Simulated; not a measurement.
# Sb2O5: a point defect seen from the nuclei (As on an O site)

Wanted: the field gradients around As on an O site in Sb2O5, cell charge -1, before and after the neighbours move. Planned: a single point, then a relaxation, then a check of xc.

Program: an electronic-structure code. Level of theory: DFT, PBE, plane-wave PAW, default files, scalar-relativistic, as far as a step names no other. These are calculated values, not measurements.

### 1 The structure to begin with

The structure is orthorhombic, space group Imm2 (No. 44). Conventional cell: a = 7.227 Å, b = 7.227 Å, c = 10.220 Å, α = 90.00°, β = 90.00°, γ = 90.00°. Around Sb (site symmetry m) lie 12 O at 2.04 to 2.66 Å. Sb (site symmetry m) is surrounded by 11 O at 2.04 to 2.66 Å and 1 As at 2.39 Å. Around Sb (site symmetry m) lie 11 O at 2.04 to 2.66 Å and 1 As at 2.04 Å. Around O (site symmetry mm2) lie 2 Sb at 2.04 Å. Only part of the 14 independent sites is listed.

As a file:

```
CELL_PARAMETERS angstrom
0.00000 5.11000 5.11000
5.11000 0.00000 5.11000
5.11000 5.11000 0.00000
ATOMIC_POSITIONS crystal
Sb 0.88500 0.88500 0.88500
Sb 0.90500 0.36500 0.36500
Sb 0.88500 0.88500 0.34500
Sb 0.36500 0.90500 0.36500
Sb 0.34500 0.88500 0.88500
Sb 0.36500 0.36500 0.36500
Sb 0.88500 0.34500 0.88500
Sb 0.36500 0.36500 0.90500
As 0.77000 0.23000 0.23000
O 0.48000 0.02000 0.48000
O 0.23000 0.77000 0.77000
O 0.02000 0.48000 0.02000
O 0.23000 0.77000 0.23000
O 0.48000 0.48000 0.02000
O 0.77000 0.23000 0.77000
O 0.02000 0.02000 0.48000
O 0.48000 0.02000 0.02000
O 0.23000 0.23000 0.77000
O 0.02000 0.48000 0.48000
O 0.77000 0.77000 0.23000
O 0.12500 0.12500 0.12500
O 0.62500 0.12500 0.12500
O 0.12500 0.12500 0.62500
O 0.12500 0.62500 0.12500
O 0.62500 0.62500 0.62500
O 0.12500 0.62500 0.62500
O 0.62500 0.62500 0.12500
O 0.62500 0.12500 0.62500
```

Atom 9 of the input is the impurity.

### 2 First run, atoms as given

input.yaml reads:

```yaml
crystal:
  lattice:
    - [0.0, 5.11, 5.11]
    - [5.11, 0.0, 5.11]
    - [5.11, 5.11, 0.0]
  atoms:
    - { symbol: Sb, position: [0.885, 0.885, 0.885] }
    - { symbol: Sb, position: [0.905, 0.365, 0.365] }
    - { symbol: Sb, position: [0.885, 0.885, 0.345] }
    - { symbol: Sb, position: [0.365, 0.905, 0.365] }
    - { symbol: Sb, position: [0.345, 0.885, 0.885] }
    - { symbol: Sb, position: [0.365, 0.365, 0.365] }
    - { symbol: Sb, position: [0.885, 0.345, 0.885] }
    - { symbol: Sb, position: [0.365, 0.365, 0.905] }
    - { symbol: As, position: [0.77, 0.23, 0.23] }
    - { symbol: O, position: [0.48, 0.02, 0.48] }
    - { symbol: O, position: [0.23, 0.77, 0.77] }
    - { symbol: O, position: [0.02, 0.48, 0.02] }
    - { symbol: O, position: [0.23, 0.77, 0.23] }
    - { symbol: O, position: [0.48, 0.48, 0.02] }
    - { symbol: O, position: [0.77, 0.23, 0.77] }
    - { symbol: O, position: [0.02, 0.02, 0.48] }
    - { symbol: O, position: [0.48, 0.02, 0.02] }
    - { symbol: O, position: [0.23, 0.23, 0.77] }
    - { symbol: O, position: [0.02, 0.48, 0.48] }
    - { symbol: O, position: [0.77, 0.77, 0.23] }
    - { symbol: O, position: [0.125, 0.125, 0.125] }
    - { symbol: O, position: [0.625, 0.125, 0.125] }
    - { symbol: O, position: [0.125, 0.125, 0.625] }
    - { symbol: O, position: [0.125, 0.625, 0.125] }
    - { symbol: O, position: [0.625, 0.625, 0.625] }
    - { symbol: O, position: [0.125, 0.625, 0.625] }
    - { symbol: O, position: [0.625, 0.625, 0.125] }
    - { symbol: O, position: [0.625, 0.125, 0.625] }
total_charge: -1
kpoints:
  mp_grid: { grid: [3, 3, 3] }
scf:
  occupations: { method: fermi_dirac, width: 0.01 }
hamiltonian:
  xc: pbe
  pseudopotentials: { kind: paw }
output:
  forces: true
  stress: true
  populations: true
  efg:
    quadrupole_moments_barn: { Sb: -0.543, As: 0.311, O: -0.02558 }
    contact_densities: true
```

Launch:

```bash
$ dft run input.yaml --threads 1 --pin off --max-ram 3072MiB --backend cpu --events-out ev --progress --plain --runs-dir out
```

What it wrote:

```text
Warning: RAYON_NUM_THREADS=1 ignored (pool sized by the plan → 1); use --threads N
Sb: output.efg is read without spin–orbit coupling, which moves field gradients at and beside such atoms by some per cent and up to a factor of two; PAW files take it under magnetization.noncollinear and magnetization.spin_orbit
Engine: dft, aarch64-unknown-linux-gnu
Pseudopotentials: kind: paw
Pseudopotential: Sb, paw, valence charge 15, recommended cutoff 420 eV (normal), Sb.paw
Pseudopotential: As, paw, valence charge 15, recommended cutoff 420 eV (normal), As.paw
Pseudopotential: O, paw, valence charge 6, recommended cutoff 420 eV (normal), O.paw
Functional definition: PBE
  parameter kappa = 0.804
  parameter beta = 0.06672455060314922
  exchange = pbe_x(kappa = kappa, mu = beta*pi^2/3)
  correlation = pbe_c(beta = beta)
Crystal: 28 atoms, lattice volume = 266.866 Å³
Basis set: ecut = 420 eV, 5161 PW (Γ), exchange–correlation on 100×100×100 points (8 copies of the dense FFT grid, shifted against one another)
Bands: 153, of which v1, the nominal top of the filled ones, is band 125 counted from 1 (124 counted from 0)
Symmetry: 4 space group operations
Space group: Imm2 (ITA 44), of the structure as read, at distance tolerance 6.4e-5 Å
k-points: 8 of 27 (time reversal used)
Non-local potential: Sb, projectors of the file, l = 0: 2, l = 1: 2, l = 2: 2, l = 3: 2
Non-local potential: As, projectors of the file, l = 0: 2, l = 1: 2, l = 2: 3, l = 3: 1
Non-local potential: O, projectors of the file, l = 0: 2, l = 1: 2, l = 2: 1
PAW form: soft (Blöchl's): semilocal exchange-correlation on the pseudo side does not see the compensation charge
PAW one-centre angular grid: Sb, 590 points (default); XC on 64 Gauss nodes
PAW one-centre angular grid: As, 590 points (default); XC on 64 Gauss nodes
PAW one-centre angular grid: O, 110 points (default); XC on 64 Gauss nodes
Initial density: superposition of atomic densities (neutral atoms scaled as one to the charged cell's electrons: chi_scale 0, normalization atom), corrected by the library's trained network
Initial wavefunctions: pseudopotential atomic-orbital guess
Functional: x = pbe(κ = 0.804, μ = 0.2195149727645171), c = pbe(β = 0.06672455060314922)
SCF iter   1: F=—  HF=-67431.009508 eV  |F-HF|=—  |Δ(HF+E_count)|=         —  Δρ=3.30e-2  dr2=5.04e0  ethr=1.77e-3  ⟨swp⟩=6.0  Hψ=4806  notcnv=0  defer=4
preconditioner: auto → LDOS  [metal: Δε(μ)=0.008 eV  Ē_g=19.647 eV  σ=0.010 eV  W_gap=0.20  n_scr=88 (ndim 8)  ℏωp=35.2 eV  f_vac=0.011  D(μ)=21.56/eV (n_scr^D=258)  β→1.0]
SCF iter   2: F=—  HF=-67430.497640 eV  |F-HF|=—  |Δ(HF+E_count)|=   5.12e-1  Δρ=1.51e-2  dr2=7.46e-1  ethr=1.77e-3  ⟨swp⟩=2.0  Hψ=2388  notcnv=0  defer=148
preconditioner: auto → Kerker (q_TF=auto, 2.699 Å⁻¹)  [metal: Δε(μ)=0.011 eV  Ē_g=19.871 eV  σ=0.010 eV  W_gap=0.25  n_scr=88 (ndim 8)  ℏωp=35.2 eV  f_vac=0.009  D(μ)=21.52/eV (n_scr^D=258)  β→0.5]
SCF iter   3: F=—  HF=-67430.363080 eV  |F-HF|=—  |Δ(HF+E_count)|=   1.35e-1  Δρ=1.38e-2  dr2=6.43e-1  ethr=2.98e-4  ⟨swp⟩=2.0  Hψ=2060  notcnv=0  defer=148
SCF iter   4: F=—  HF=-67430.316296 eV  |F-HF|=—  |Δ(HF+E_count)|=   4.68e-2  Δρ=3.51e-3  dr2=4.84e-2  ethr=2.57e-4  ⟨swp⟩=2.0  Hψ=1271  notcnv=0  defer=151
preconditioner: auto → Resta (q_TF=auto, 2.699 Å⁻¹)  ε∞=4.2  [insulator: Δε(μ)=0.031 eV  Ē_g=19.749 eV  σ=0.010 eV  W_gap=0.63  n_scr=88 (ndim 8)  ℏωp=35.2 eV  f_vac=0.009  D(μ)=12.42/eV (n_scr^D=112)  ε∞_Penn≈4.2]
SCF iter   5: F=—  HF=-67430.308219 eV  |F-HF|=—  |Δ(HF+E_count)|=   8.08e-3  Δρ=1.62e-3  dr2=7.78e-3  ethr=1.94e-5  ⟨swp⟩=2.4  Hψ=1971  notcnv=0  defer=151
SCF iter   6: F=—  HF=-67430.307466 eV  |F-HF|=—  |Δ(HF+E_count)|=   7.53e-4  Δρ=4.33e-4  dr2=7.84e-4  ethr=3.11e-6  ⟨swp⟩=2.0  Hψ=1389  notcnv=0  defer=151
SCF iter   7: F=—  HF=-67430.307518 eV  |F-HF|=—  |Δ(HF+E_count)|=   5.17e-5  Δρ=1.03e-4  dr2=4.33e-5  ethr=3.14e-7  ⟨swp⟩=2.0  Hψ=2064  notcnv=0  defer=151
SCF iter   8: F=—  HF=-67430.307315 eV  |F-HF|=—  |Δ(HF+E_count)|=   2.03e-4  Δρ=4.60e-5  dr2=6.33e-6  ethr=1.73e-8  ⟨swp⟩=2.0  Hψ=2125  notcnv=0  defer=151
SCF iter   9: F=—  HF=-67430.307316 eV  |F-HF|=—  |Δ(HF+E_count)|=   6.85e-7  Δρ=2.08e-5  dr2=1.20e-6  ethr=2.53e-9  ⟨swp⟩=2.0  Hψ=2067  notcnv=0  defer=151
SCF iter  10: F=-67430.307316 eV  HF=-67430.307316 eV  |F-HF|=6.98e-10  |Δ(HF+E_count)|=   3.97e-7  Δρ=5.05e-6  dr2=7.72e-8  ethr=4.00e-11  ⟨swp⟩=9.2  Hψ=6584  notcnv=0
SCF 1 converged in 10 iterations: F = -67430.307316 eV  dr2 = 7.72e-8
SCF converged after 10 iterations
Free energy (F): -67430.307316 eV
Harris-Foulkes:  -67430.307316 eV  (|F-HF|=6.98e-10)
Internal energy: -67430.303076 eV  (E = F + TS)
E sigma→0 (E₀):  -67430.305196 eV
Entropy (-TS):   -0.004240 eV (-0.151 meV/atom)
Fermi energy:    15.431803 eV
--- Per-component energies (eV) ---
  E_band       = -236.505036
  E_kinetic    = 5219.544256
  E_local      = -15864.341767  (includes V_loc(G=0)·N_el)
  E_nonlocal   = 3191.437889
  E_hartree    = 7177.273771
  E_xc         = -2631.026455
  E_vxc        = -2697.354515  (∫ρ·V_xc dr)
  E_paw        = -41466.139314  (= ΣΔE_a)
  E_vpaw       = -4440.388216  (= ΣTr[D̂ρ^β])
  E_aug_tail   = 0.045853  (compensation charges beyond the density's cutoff)
  E_ewald      = -23057.097310
  E_smearing   = -0.004240  (= −TS)
  E_closure    = -0.000000  (closes the sum)
  E_deformation_potential = -21.709285  (in the stress; not in F)
  Σ components = -67430.307316   (vs F -67430.307316, Δ=0.00e0)
--- Forces (eV/Å), atoms counted from 1 ---
  atom   1  Sb    -2.50918535    -2.30725563    -2.30725563
  atom   2  Sb     5.24488781     0.53525904     0.53525904
  atom   3  Sb    -7.36957301    11.18724136   -11.18724136
  atom   4  Sb    -2.24142770     2.48598456    -2.48598456
  atom   5  Sb    -2.50918535     2.30725563     2.30725563
  atom   6  Sb     5.24488781    -0.53525904    -0.53525904
  atom   7  Sb    -7.36957301   -11.18724136    11.18724136
  atom   8  Sb    -2.24142770    -2.48598456     2.48598456
  atom   9  As    13.13785182     0.00000000    -0.00000000
  atom  10  O      0.05039498     1.64766139    -1.26720034
  atom  11  O     -1.64139847    -0.00000000    -0.00000000
  atom  12  O      0.05039498    -1.64766139     1.26720034
  atom  13  O     -0.10483549     1.81188406    -0.04661577
  atom  14  O      0.05039498    -1.26720034     1.64766139
  atom  15  O     -0.10483549    -1.81188406     0.04661577
  atom  16  O      0.05039498     1.26720034    -1.64766139
  atom  17  O     -1.44870852     0.00000000     0.00000000
  atom  18  O     -0.10483549    -0.04661577     1.81188406
  atom  19  O      1.96131946     0.00000000    -0.00000000
  atom  20  O     -0.10483549     0.04661577    -1.81188406
  atom  21  O      1.17383810    -0.73290073    -0.73290073
  atom  22  O      1.17383810     0.73290073     0.73290073
  atom  23  O      0.07448909     0.09881687    -0.09881687
  atom  24  O      0.07448909    -0.09881687     0.09881687
  atom  25  O      0.13896125     0.27002164     0.27002164
  atom  26  O      0.13896125    -0.27002164    -0.27002164
  atom  27  O     -0.40760538    -0.25313777     0.25313777
  atom  28  O     -0.40760538     0.25313777    -0.25313777
  max |Σ_I F_I| component: 7.19e-5 eV/Å
--- Stress (GPa, compression-positive) ---
       59.870347      -0.000000       0.000000
       -0.000000      62.710494      -8.348100
        0.000000      -8.348100      62.710494
  P = ⅓ Tr σ = 61.7638 GPa (617.638 kbar)
--- PAW observables at the nuclei: V_zz in 10²¹ V/m², potentials from the cell's mean, atoms counted from 1 ---
  atom   1  Sb V_zz =    +4.942663   η = 0.2119   by run symmetry: allowed   C_q = -64.8956 MHz
            electrostatic potential = -8414.285528 V   contact ρ = 1350089.204204 e/Å³
  atom   2  Sb V_zz =   -16.234285   η = 0.3269   by run symmetry: allowed   C_q = +213.1510 MHz
            electrostatic potential = -8414.582670 V   contact ρ = 1350101.473609 e/Å³
  atom   3  Sb V_zz =   -32.531480   η = 0.0705   by run symmetry: allowed   C_q = +427.1280 MHz
            electrostatic potential = -8414.468727 V   contact ρ = 1350103.970609 e/Å³
  atom   4  Sb V_zz =    +4.748563   η = 0.0482   by run symmetry: allowed   C_q = -62.3471 MHz
            electrostatic potential = -8414.387711 V   contact ρ = 1350097.365587 e/Å³
  atom   5  Sb V_zz =    +4.942663   η = 0.2119   by run symmetry: allowed   C_q = -64.8956 MHz
            electrostatic potential = -8414.285528 V   contact ρ = 1350089.204204 e/Å³
  atom   6  Sb V_zz =   -16.234285   η = 0.3269   by run symmetry: allowed   C_q = +213.1510 MHz
            electrostatic potential = -8414.582670 V   contact ρ = 1350101.473609 e/Å³
  atom   7  Sb V_zz =   -32.531480   η = 0.0705   by run symmetry: allowed   C_q = +427.1280 MHz
            electrostatic potential = -8414.468727 V   contact ρ = 1350103.970609 e/Å³
  atom   8  Sb V_zz =    +4.748563   η = 0.0482   by run symmetry: allowed   C_q = -62.3471 MHz
            electrostatic potential = -8414.387711 V   contact ρ = 1350097.365587 e/Å³
  atom   9  As V_zz =   +15.326683   η = 0.5305   by run symmetry: allowed   C_q = +115.2558 MHz
            electrostatic potential = -4521.755173 V   contact ρ = 235527.760282 e/Å³
  atom  10  O  V_zz =    -5.014980   η = 0.4245   by run symmetry: allowed   C_q = +3.1019 MHz
            electrostatic potential = -631.893078 V   contact ρ = 2162.462916 e/Å³
  atom  11  O  V_zz =    -4.890501   η = 0.0309   by run symmetry: allowed   C_q = +3.0249 MHz
            electrostatic potential = -631.558894 V   contact ρ = 2163.162776 e/Å³
  atom  12  O  V_zz =    -5.014980   η = 0.4245   by run symmetry: allowed   C_q = +3.1019 MHz
            electrostatic potential = -631.893078 V   contact ρ = 2162.462916 e/Å³
  atom  13  O  V_zz =    -4.772753   η = 0.6464   by run symmetry: allowed   C_q = +2.9521 MHz
            electrostatic potential = -631.748633 V   contact ρ = 2162.715959 e/Å³
  atom  14  O  V_zz =    -5.014980   η = 0.4245   by run symmetry: allowed   C_q = +3.1019 MHz
            electrostatic potential = -631.893078 V   contact ρ = 2162.462916 e/Å³
  atom  15  O  V_zz =    -4.772753   η = 0.6464   by run symmetry: allowed   C_q = +2.9521 MHz
            electrostatic potential = -631.748633 V   contact ρ = 2162.715959 e/Å³
  atom  16  O  V_zz =    -5.014980   η = 0.4245   by run symmetry: allowed   C_q = +3.1019 MHz
            electrostatic potential = -631.893078 V   contact ρ = 2162.462916 e/Å³
  atom  17  O  V_zz =    -6.748378   η = 0.0119   by run symmetry: allowed   C_q = +4.1740 MHz
            electrostatic potential = -631.667956 V   contact ρ = 2162.404309 e/Å³
  atom  18  O  V_zz =    -4.772753   η = 0.6464   by run symmetry: allowed   C_q = +2.9521 MHz
            electrostatic potential = -631.748633 V   contact ρ = 2162.715959 e/Å³
  atom  19  O  V_zz =    -4.844973   η = 0.2414   by run symmetry: allowed   C_q = +2.9967 MHz
            electrostatic potential = -631.498478 V   contact ρ = 2163.553922 e/Å³
  atom  20  O  V_zz =    -4.772753   η = 0.6464   by run symmetry: allowed   C_q = +2.9521 MHz
            electrostatic potential = -631.748633 V   contact ρ = 2162.715959 e/Å³
  atom  21  O  V_zz =    +5.090412   η = 0.4815   by run symmetry: allowed   C_q = -3.1485 MHz
            electrostatic potential = -632.814288 V   contact ρ = 2162.859541 e/Å³
  atom  22  O  V_zz =    +5.090412   η = 0.4815   by run symmetry: allowed   C_q = -3.1485 MHz
            electrostatic potential = -632.814288 V   contact ρ = 2162.859541 e/Å³
  atom  23  O  V_zz =    +1.729129   η = 0.5875   by run symmetry: allowed   C_q = -1.0695 MHz
            electrostatic potential = -633.072460 V   contact ρ = 2163.310348 e/Å³
  atom  24  O  V_zz =    +1.729129   η = 0.5875   by run symmetry: allowed   C_q = -1.0695 MHz
            electrostatic potential = -633.072460 V   contact ρ = 2163.310348 e/Å³
  atom  25  O  V_zz =    +5.349661   η = 0.3204   by run symmetry: allowed   C_q = -3.3089 MHz
            electrostatic potential = -632.912899 V   contact ρ = 2162.623141 e/Å³
  atom  26  O  V_zz =    +5.349661   η = 0.3204   by run symmetry: allowed   C_q = -3.3089 MHz
            electrostatic potential = -632.912899 V   contact ρ = 2162.623141 e/Å³
  atom  27  O  V_zz =    +4.754128   η = 0.7499   by run symmetry: allowed   C_q = -2.9405 MHz
            electrostatic potential = -633.076005 V   contact ρ = 2162.034422 e/Å³
  atom  28  O  V_zz =    +4.754128   η = 0.7499   by run symmetry: allowed   C_q = -2.9405 MHz
            electrostatic potential = -633.076005 V   contact ρ = 2162.034422 e/Å³
--- Band table (eV; the first three rows and the last of 8) ---
  k-point 0: bands = ["-22.0411", "-22.0016", "-21.9185", "-21.8709", "-21.8602", "-15.2375", "-15.0883", "-14.9924", "-14.9599", "-14.9576", "-14.9435", "-14.8856", "-14.8681", "-14.8419", "-14.8352", "-14.7626", "-14.7165", "-14.6987", "-14.6964", "-14.6949", "-14.6869", "-14.6602", "-14.6492", "-14.6466", "-14.6393", "-14.6378", "-14.6362", "-14.6223", "-14.6075", "-14.6017", "-14.5882", "-14.5873", "-14.5862", "-14.5818", "-14.5465", "-14.5449", "-14.5356", "-14.5353", "-14.5347", "-14.5210", "-14.5090", "-14.5078", "-14.5006", "-14.4985", "-14.4933", "-7.5405", "-5.6946", "-5.4502", "-5.4179", "-4.8596", "-4.8494", "-4.6037", "-4.5759", "-4.3199", "-3.8050", "-3.1697", "-2.7461", "-2.4169", "-2.2486", "-2.1766", "-1.6854", "-1.1224", "-1.0996", "-0.4702", "1.1554", "3.6602", "4.5111", "4.8371", "4.8531", "5.6210", "5.7051", "6.0067", "6.1080", "6.2196", "6.7798", "7.5751", "7.6262", "7.6652", "8.5150", "9.1475", "9.2446", "9.3738", "9.3896", "9.4466", "9.4603", "9.4855", "9.5309", "9.6158", "9.6702", "9.7054", "10.1765", "10.3035", "10.3678", "10.4027", "10.4528", "10.5071", "10.9350", "11.0364", "11.1375", "11.3470", "12.5745", "12.6565", "12.6672", "12.7212", "12.7894", "12.8283", "12.9026", "12.9576", "13.2699", "13.3445", "13.8647", "14.2507", "14.2853", "14.3144", "14.5017", "14.6802", "14.7103", "14.7254", "14.8273", "14.8351", "15.1851", "15.2292", "15.2520", "15.5180", "15.6112", "15.7161", "15.7502", "15.7738", "16.0340", "16.3272", "16.4046", "17.1317", "17.5934", "17.8110", "17.9250", "17.9256", "17.9809", "18.6976", "20.5953", "20.6640", "20.7815", "21.3194", "21.5298", "21.5935", "21.7605", "22.2281", "22.2489", "22.2630", "22.5344", "22.9218", "23.0451", "23.4959", "23.5639"]
[... 3 lines left out ...]
--- Löwdin populations: 28 sites ---
  site symbol       q [e]
     0     Sb     13.2447
     1     Sb     13.3502
     2     Sb     13.3732
     3     Sb     13.2641
     4     Sb     13.2447
     5     Sb     13.3502
     6     Sb     13.3732
     7     Sb     13.2641
     8     As     14.5992
     9      O      6.6919
    10      O      6.6389
    11      O      6.6919
    12      O      6.6640
    13      O      6.6919
    14      O      6.6640
    15      O      6.6919
    16      O      6.6687
    17      O      6.6640
    18      O      6.6208
    19      O      6.6640
    20      O      6.7405
    21      O      6.7405
    22      O      6.6906
    23      O      6.6906
    24      O      6.7120
    25      O      6.7120
    26      O      6.7694
    27      O      6.7694
  spilling = 0.007039 (of n_electrons = 250.000000)
```

It took 75 s on 1 thread of Arm Neoverse V1, shared host; peak memory 0.73 GiB.

The run ends with no gap over 0.1 eV on the mesh, largest force 17.453 eV/Å, pressure 61.8 GPa.

Site by site (atoms counted from 1): 11 of 14, those nearest the defect, the farthest of each element and the two largest gradients.

| site | atoms | distance from the defect (Å) | V_zz (10²¹ V/m²) | η | C_Q (MHz) |
| --- | --- | --- | --- | --- | --- |
| As | 9 | 0.00 | 15.33 | 0.53 | 115 (⁷⁵As) |
| Sb3 | 3, 7 | 2.04 | -32.5 | 0.07 | 427 (¹²¹Sb) |
| O21 | 21, 22 | 2.10 | 5.09 | 0.48 | -3.15 (¹⁷O) |
| O27 | 27, 28 | 2.34 | 4.75 | 0.75 | -2.94 (¹⁷O) |
| Sb2 | 2, 6 | 2.39 | -16.23 | 0.33 | 213 (¹²¹Sb) |
| O10 | 10, 12, 14, 16 | 2.57 | -5.01 | 0.42 | 3.10 (¹⁷O) |
| O13 | 13, 15, 18, 20 | 3.32 | -4.77 | 0.65 | 2.95 (¹⁷O) |
| Sb1 | 1, 5 | 3.90 | 4.94 | 0.21 | -64.9 (¹²¹Sb) |
| O23 | 23, 24 | 4.05 | 1.73 | 0.59 | -1.07 (¹⁷O) |
| Sb4 | 4, 8 | 4.09 | 4.75 | 0.05 | -62.3 (¹²¹Sb) |
| O11 | 11 | 4.70 | -4.89 | 0.03 | 3.02 (¹⁷O) |

Conventions: |V_zz| ≥ |V_yy| ≥ |V_xx|, η = (V_xx − V_yy)/V_zz, C_Q = eQV_zz/h. Q values from Pyykkö, Mol. Phys. 116, 1328 (2018).

Direction of the V_zz axis (Cartesian unit vector):

```
site  atom      x      y      z
 Sb1     1   0.54   0.59   0.59
 Sb2     2   0.34   0.66   0.66
 Sb3     3   0.58  -0.58   0.58
 Sb4     4  -0.54   0.60  -0.60
  As     9   0.00   0.71   0.71
 O10    10   0.71   0.06  -0.70
 O11    11   0.00   0.71  -0.71
 O13    13   0.72  -0.10   0.69
 O17    17   0.00   0.71   0.71
 O19    19   0.00   0.71  -0.71
```

[end of part 1 of 3]
